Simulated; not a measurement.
# CH5ClO2Ti: one molecule under many settings, part 2 of 2

Gaussian basis; the settings change from run to run.

### Step 6. wB97X/def2-mTZVPP

Set apart from the defaults: a grid of angular degree 11.

in.yaml reads:

```yaml
crystal:
  periodic: [false, false, false]
  atoms:
    - {symbol: C, position_ang: [-1.093242, -0.834559, -0.543512]}
    - {symbol: Ti, position_ang: [0.309487, 0.535732, 0.059901]}
    - {symbol: O, position_ang: [0.520821, 0.258765, 1.794101]}
    - {symbol: O, position_ang: [1.764681, 0.159175, -0.890963]}
    - {symbol: Cl, position_ang: [-0.536744, 2.530767, -0.397394]}
    - {symbol: H, position_ang: [-2.031799, -0.652436, -0.013023]}
    - {symbol: H, position_ang: [-1.248856, -0.726444, -1.620704]}
    - {symbol: H, position_ang: [-0.736483, -1.844579, -0.323578]}
    - {symbol: H, position_ang: [0.463100, 0.625113, 2.675062]}
    - {symbol: H, position_ang: [2.672237, -0.102635, -0.737089]}
basis:
  gaussian: {orbitals: def2-mTZVPP, final_grid: {core_spheres: 5, valence_spheres: 4, degree: 11}}
hamiltonian: {xc: {name: wB97X}}
output: {forces: true}
```

Run with:

```bash
> dft run in.yaml --threads 4 --pin off --events-out ev --progress --plain --max-ram 10444MiB
```

Standard output:

```text
Functional definition: wB97X
  name "wB97X"
  cite "Chai & Head-Gordon, J. Chem. Phys. 128, 084106 (2008) doi:10.1063/1.2834918"
  cite "Becke, J. Chem. Phys. 107, 8554 (1997) doi:10.1063/1.475007"
  parameter omega = 0.3/bohr
  parameter cx = 0.157706
  parameter cx1 = 0.726479
  parameter cx2 = 1.04760
  parameter cx3 = -5.70635
  parameter cx4 = 13.2794
  parameter css1 = -4.33879
  parameter css2 = 18.2308
  parameter css3 = -31.7430
  parameter css4 = 17.2901
  parameter cos1 = 2.37031
  parameter cos2 = -11.3995
  parameter cos3 = 6.58405
  parameter cos4 = -3.78132
  # The coefficients of nought are those of the uniform gas.
  exchange = spin_sum(e_x_unif_sr(omega)*poly(b97_u_x, 1 - cx, cx1, cx2, cx3, cx4)) + cx*exact_x_sr(omega)
      + exact_x_lr(omega)
  correlation = spin_sum(e_c_pw_same_spin*poly(b97_u_same, 1, css1, css2, css3, css4))
      + integral(e_c_pw_opposite_spin*poly(b97_u_opposite, 1, cos1, cos2, cos3, cos4))
1430 factors; integrals over basis functions are off by at most 1.4e-3 eV
348 factors; integrals over basis functions are off by at most 8.2e-6 eV
mean field evaluation 1: about -40842.7200 eV, gradient 8.6e1 eV
mean field evaluation 2: about -40757.6475 eV, gradient 2.8e2 eV
mean field evaluation 4: about -40855.7341 eV, gradient 1.2e1 eV
mean field evaluation 8: about -40855.9943 eV, gradient 1.2e0 eV
mean field evaluation 16: about -40855.9986 eV, gradient 2.3e-3 eV
mean field -40855.99858169 eV, -1501.4302546865 hartree, gradient 7.3e-5 eV, S^2 0.000000; 0 other end points of the search recorded, 0 dependent functions left out
the calculation of the forces begins
reference -40855.99855109 eV, -1501.4302535620 hartree; 33, 33 occupied and 119, 119 virtual orbitals, 1430 factors
Total energy: -40855.99855109 eV, -1501.4302535620 hartree
Atom 0 at    -1.093242    -0.834559    -0.543512 Å, force     0.135600     0.107705     0.075319 eV/Å
Atom 1 at     0.309487     0.535732     0.059901 Å, force    -0.329686     0.065836    -0.117654 eV/Å
Atom 2 at     0.520821     0.258765     1.794101 Å, force     0.098312    -0.124532     0.321443 eV/Å
Atom 3 at     1.764681     0.159175    -0.890963 Å, force     0.291903    -0.129732    -0.116326 eV/Å
Atom 4 at    -0.536744     2.530767    -0.397394 Å, force    -0.097185     0.158872    -0.053014 eV/Å
Atom 5 at    -2.031799    -0.652436    -0.013023 Å, force    -0.040471    -0.029691    -0.033919 eV/Å
Atom 6 at    -1.248856    -0.726444    -1.620704 Å, force    -0.038870    -0.056481    -0.019642 eV/Å
Atom 7 at    -0.736483    -1.844579    -0.323578 Å, force    -0.030622    -0.007825    -0.046901 eV/Å
Atom 8 at     0.463100     0.625113     2.675062 Å, force     0.015015     0.020587    -0.001383 eV/Å
Atom 9 at     2.672237    -0.102635    -0.737089 Å, force    -0.003995    -0.004738    -0.007922 eV/Å
Dipole moment:     0.340759    -0.316337     0.401223 e Å
```

It took 2.2 s on 4 threads of Arm Neoverse V2, shared host; peak memory 0.44 GiB.

Largest force 0.358 eV/Å, dipole 2.95 D.

### Step 7. r2SCAN0/def2-TZVPP

Options: unrestricted orbitals, atoms shaken by 0.03 Å.

in.yaml reads:

```yaml
crystal:
  periodic: [false, false, false]
  atoms:
    - {symbol: C, position_ang: [-1.111790, -0.890792, -0.540458]}
    - {symbol: Ti, position_ang: [0.345720, 0.520425, 0.074774]}
    - {symbol: O, position_ang: [0.520847, 0.249729, 1.814567]}
    - {symbol: O, position_ang: [1.710081, 0.102445, -0.922163]}
    - {symbol: Cl, position_ang: [-0.498049, 2.560490, -0.407480]}
    - {symbol: H, position_ang: [-2.025439, -0.659381, 0.013801]}
    - {symbol: H, position_ang: [-1.293631, -0.693577, -1.614666]}
    - {symbol: H, position_ang: [-0.777537, -1.854160, -0.346445]}
    - {symbol: H, position_ang: [0.498312, 0.565803, 2.675278]}
    - {symbol: H, position_ang: [2.741192, -0.115997, -0.769464]}
basis:
  gaussian: {orbitals: def2-TZVPP}
magnetization: {spin_polarized: true, initial_magnetization: 0}
hamiltonian: {xc: {name: r2SCAN0}}
```

Launched as before.

Standard output:

```text
Functional definition: r2SCAN0
  name "r2SCAN0"
  cite "Bursch, Neugebauer, Ehlert & Grimme, J. Chem. Phys. 156, 134105 (2022) doi:10.1063/5.0086040"
  cite "Furness, Kaplan, Ning, Perdew & Sun, J. Phys. Chem. Lett. 11, 8208 (2020) doi:10.1021/acs.jpclett.0c02405"
  cite "Furness, Kaplan, Ning, Perdew & Sun, J. Phys. Chem. Lett. 11, 9248 (2020) doi:10.1021/acs.jpclett.0c03077"
  parent r2scan
  parameter a = 0.25
  parameter k0 = 0.174
  parameter k1 = 0.065
  parameter a1 = 4.9479
  exchange = (1 - a)*r2scan_x(k0 = k0, k1 = k1, a1 = a1) + a*exact_x
  correlation = r2scan_c
1614 factors; their error is unknown
mean field evaluation 1: about -40836.2045 eV, gradient 6.6e1 eV
mean field evaluation 2: about -40638.1907 eV, gradient 2.8e2 eV
mean field evaluation 4: about -40850.3007 eV, gradient 2.0e1 eV
mean field evaluation 8: about -40851.8235 eV, gradient 1.2e-1 eV
mean field evaluation 16: about -40851.9844 eV, gradient 5.2e-4 eV
mean field -40851.98437166 eV, -1501.2827351891 hartree, gradient 5.2e-5 eV, S^2 0.000000; 0 other end points of the search recorded, 0 dependent functions left out
reference -40851.98438558 eV, -1501.2827357006 hartree; 33, 33 occupied and 236, 236 virtual orbitals, 1614 factors
Total energy: -40851.98438558 eV, -1501.2827357006 hartree
```

Run time: 12 s. Hardware: 4 threads of Arm Neoverse V2, shared host; peak memory 1.2 GiB.

⟨S²⟩ 0.000.

### Step 8. PBEsol/cc-pVDZ

Set apart from the defaults: D3(BJ) with three-body dispersion, relativity set to none.

in.yaml reads:

```yaml
crystal:
  periodic: [false, false, false]
  atoms:
    - {symbol: C, position_ang: [-1.093242, -0.834559, -0.543512]}
    - {symbol: Ti, position_ang: [0.309487, 0.535732, 0.059901]}
    - {symbol: O, position_ang: [0.520821, 0.258765, 1.794101]}
    - {symbol: O, position_ang: [1.764681, 0.159175, -0.890963]}
    - {symbol: Cl, position_ang: [-0.536744, 2.530767, -0.397394]}
    - {symbol: H, position_ang: [-2.031799, -0.652436, -0.013023]}
    - {symbol: H, position_ang: [-1.248856, -0.726444, -1.620704]}
    - {symbol: H, position_ang: [-0.736483, -1.844579, -0.323578]}
    - {symbol: H, position_ang: [0.463100, 0.625113, 2.675062]}
    - {symbol: H, position_ang: [2.672237, -0.102635, -0.737089]}
basis:
  gaussian: {orbitals: cc-pVDZ}
hamiltonian: {xc: {name: PBEsol}, dispersion: d3bjatm, pseudopotentials: {relativity: none}}
```

Same command.

Standard output:

```text
Functional definition: PBEsol
  name "PBEsol"
  cite "Perdew et al., Phys. Rev. Lett. 100, 136406 (2008) doi:10.1103/PhysRevLett.100.136406"
  cite "Perdew, Burke & Ernzerhof, Phys. Rev. Lett. 77, 3865 (1996) doi:10.1103/PhysRevLett.77.3865"
  parent pbesol
  exchange = pbesol_x
  correlation = pbesol_c
1469 factors; their error is unknown
mean field evaluation 1: about -40759.6892 eV, gradient 9.1e1 eV
mean field evaluation 2: about -40630.7623 eV, gradient 2.7e2 eV
mean field evaluation 4: about -40765.0653 eV, gradient 8.1e1 eV
mean field evaluation 8: about -40776.9508 eV, gradient 2.6e0 eV
mean field evaluation 16: about -40776.9021 eV, gradient 1.3e-2 eV
mean field -40776.90208460 eV, -1498.5235120320 hartree, gradient 2.2e-5 eV, S^2 0.000000; 0 other end points of the search recorded, 0 dependent functions left out
reference -40776.90217045 eV, -1498.5235151872 hartree; 33, 33 occupied and 95, 95 virtual orbitals, 1469 factors
Total energy: -40777.00025670 eV, -1498.5271197902 hartree
```

Wall time 1.2 s (4 threads of Arm Neoverse V2, shared host).

### Step 9. SPW92/6-31G

This run has multiplicity 3, coordinates scaled by 0.92, a point charge of -1.00 e beside it.

in.yaml reads:

```yaml
crystal:
  periodic: [false, false, false]
  atoms:
    - {symbol: C, position_ang: [-1.005782, -0.767795, -0.500031]}
    - {symbol: Ti, position_ang: [0.284728, 0.492874, 0.055109]}
    - {symbol: O, position_ang: [0.479155, 0.238064, 1.650573]}
    - {symbol: O, position_ang: [1.623506, 0.146441, -0.819686]}
    - {symbol: Cl, position_ang: [-0.493805, 2.328305, -0.365603]}
    - {symbol: H, position_ang: [-1.869255, -0.600241, -0.011981]}
    - {symbol: H, position_ang: [-1.148948, -0.668328, -1.491048]}
    - {symbol: H, position_ang: [-0.677564, -1.697013, -0.297692]}
    - {symbol: H, position_ang: [0.426052, 0.575104, 2.461057]}
    - {symbol: H, position_ang: [2.458458, -0.094425, -0.678122]}
basis:
  gaussian: {orbitals: 6-31G, point_charges: [{charge: -1.00, position_ang: [6.950, -0.966, 0.769]}]}
magnetization: {spin_polarized: true, initial_magnetization: 2}
hamiltonian: {xc: {name: SPW92}}
```

The command is unchanged.

Standard output:

```text
Functional definition: SPW92
  name "SPW92"
  cite "Dirac, Proc. Camb. Phil. Soc. 26, 376 (1930) doi:10.1017/S0305004100016108"
  cite "Slater, Phys. Rev. 81, 385 (1951) doi:10.1103/PhysRev.81.385"
  cite "Perdew & Wang, Phys. Rev. B 45, 13244 (1992) doi:10.1103/PhysRevB.45.13244"
  exchange = slater_x
  correlation = pw_c
981 factors; integrals over basis functions are off by at most 3.2e-4 eV
mean field evaluation 1: about -40682.9903 eV, gradient 7.4e1 eV
mean field evaluation 2: about -40542.0335 eV, gradient 1.7e2 eV
mean field evaluation 4: about -40692.4308 eV, gradient 5.0e1 eV
mean field evaluation 8: about -40705.9795 eV, gradient 1.8e1 eV
mean field evaluation 16: about -40708.7453 eV, gradient 4.2e-2 eV
mean field evaluation 32: about -40705.8373 eV, gradient 1.8e1 eV
mean field evaluation 64: about -40708.6951 eV, gradient 8.4e-1 eV
mean field evaluation 96: about -40707.4805 eV, gradient 2.9e0 eV
mean field -40708.74533128 eV, -1496.0187975459 hartree, gradient 4.7e-6 eV, S^2 2.002241; 10 other end points of the search recorded, 0 dependent functions left out
reference -40708.74541065 eV, -1496.0188004627 hartree; 34, 32 occupied and 45, 47 virtual orbitals, 981 factors
Total energy: -40708.74541065 eV, -1496.0188004627 hartree
```

Wall time 3.3 s (4 threads of Arm Neoverse V2, shared host).

⟨S²⟩ 2.002.

### Step 10. The runs in one table

```csv
level,charge,multiplicity,geometry,functions,energy (eV),time
PBEsol/6-31G*,1,2,relaxed,110,-40763.851,19 s
LC-wPBE/x2c-TZVPPall,0,1,relaxed,269,-41007.986,4 s
PBE-QIDH/def2-TZVP,0,1,relaxed,205,-40836.001,2.9 s
B3LYP/aug-cc-pVDZ,1,2,shaken,200,-40833.801,23 s
wB97X/def2-mTZVPP,0,1,relaxed,152,-40855.999,2.2 s
r2SCAN0/def2-TZVPP,0,1,shaken,269,-40851.984,12 s
PBEsol/cc-pVDZ,0,1,relaxed,128,-40777.000,1.2 s
SPW92/6-31G,0,3,"scaled, point charge",79,-40708.745,3.3 s
```

### Step 11. Summary of results

What follows sums up all 2 parts.

```
                                         quantity                    value
                                             runs                        8
                                         quickest    PBEsol/cc-pVDZ, 1.2 s
                                          slowest  B3LYP/aug-cc-pVDZ, 23 s
spread of total energies, same state and geometry                 231.0 eV
```

**Reading.** B3LYP/aug-cc-pVDZ took 18 times as long as PBEsol/cc-pVDZ. The jobs differ in tasks and options as well as level. Total energies at one charge and spin differ by 231 eV between levels, so only differences within one level mean anything. Some of these runs are scalar-relativistic and others not, which shifts the totals of all-electron atoms past neon by eV; core potentials, where a basis has them, take the core out of the total altogether. At the PBE0-D4/def2-TZVP geometry and in the same state, runs without warnings or point charges leave forces up to 0.36 eV/Å (wB97X/def2-mTZVPP).
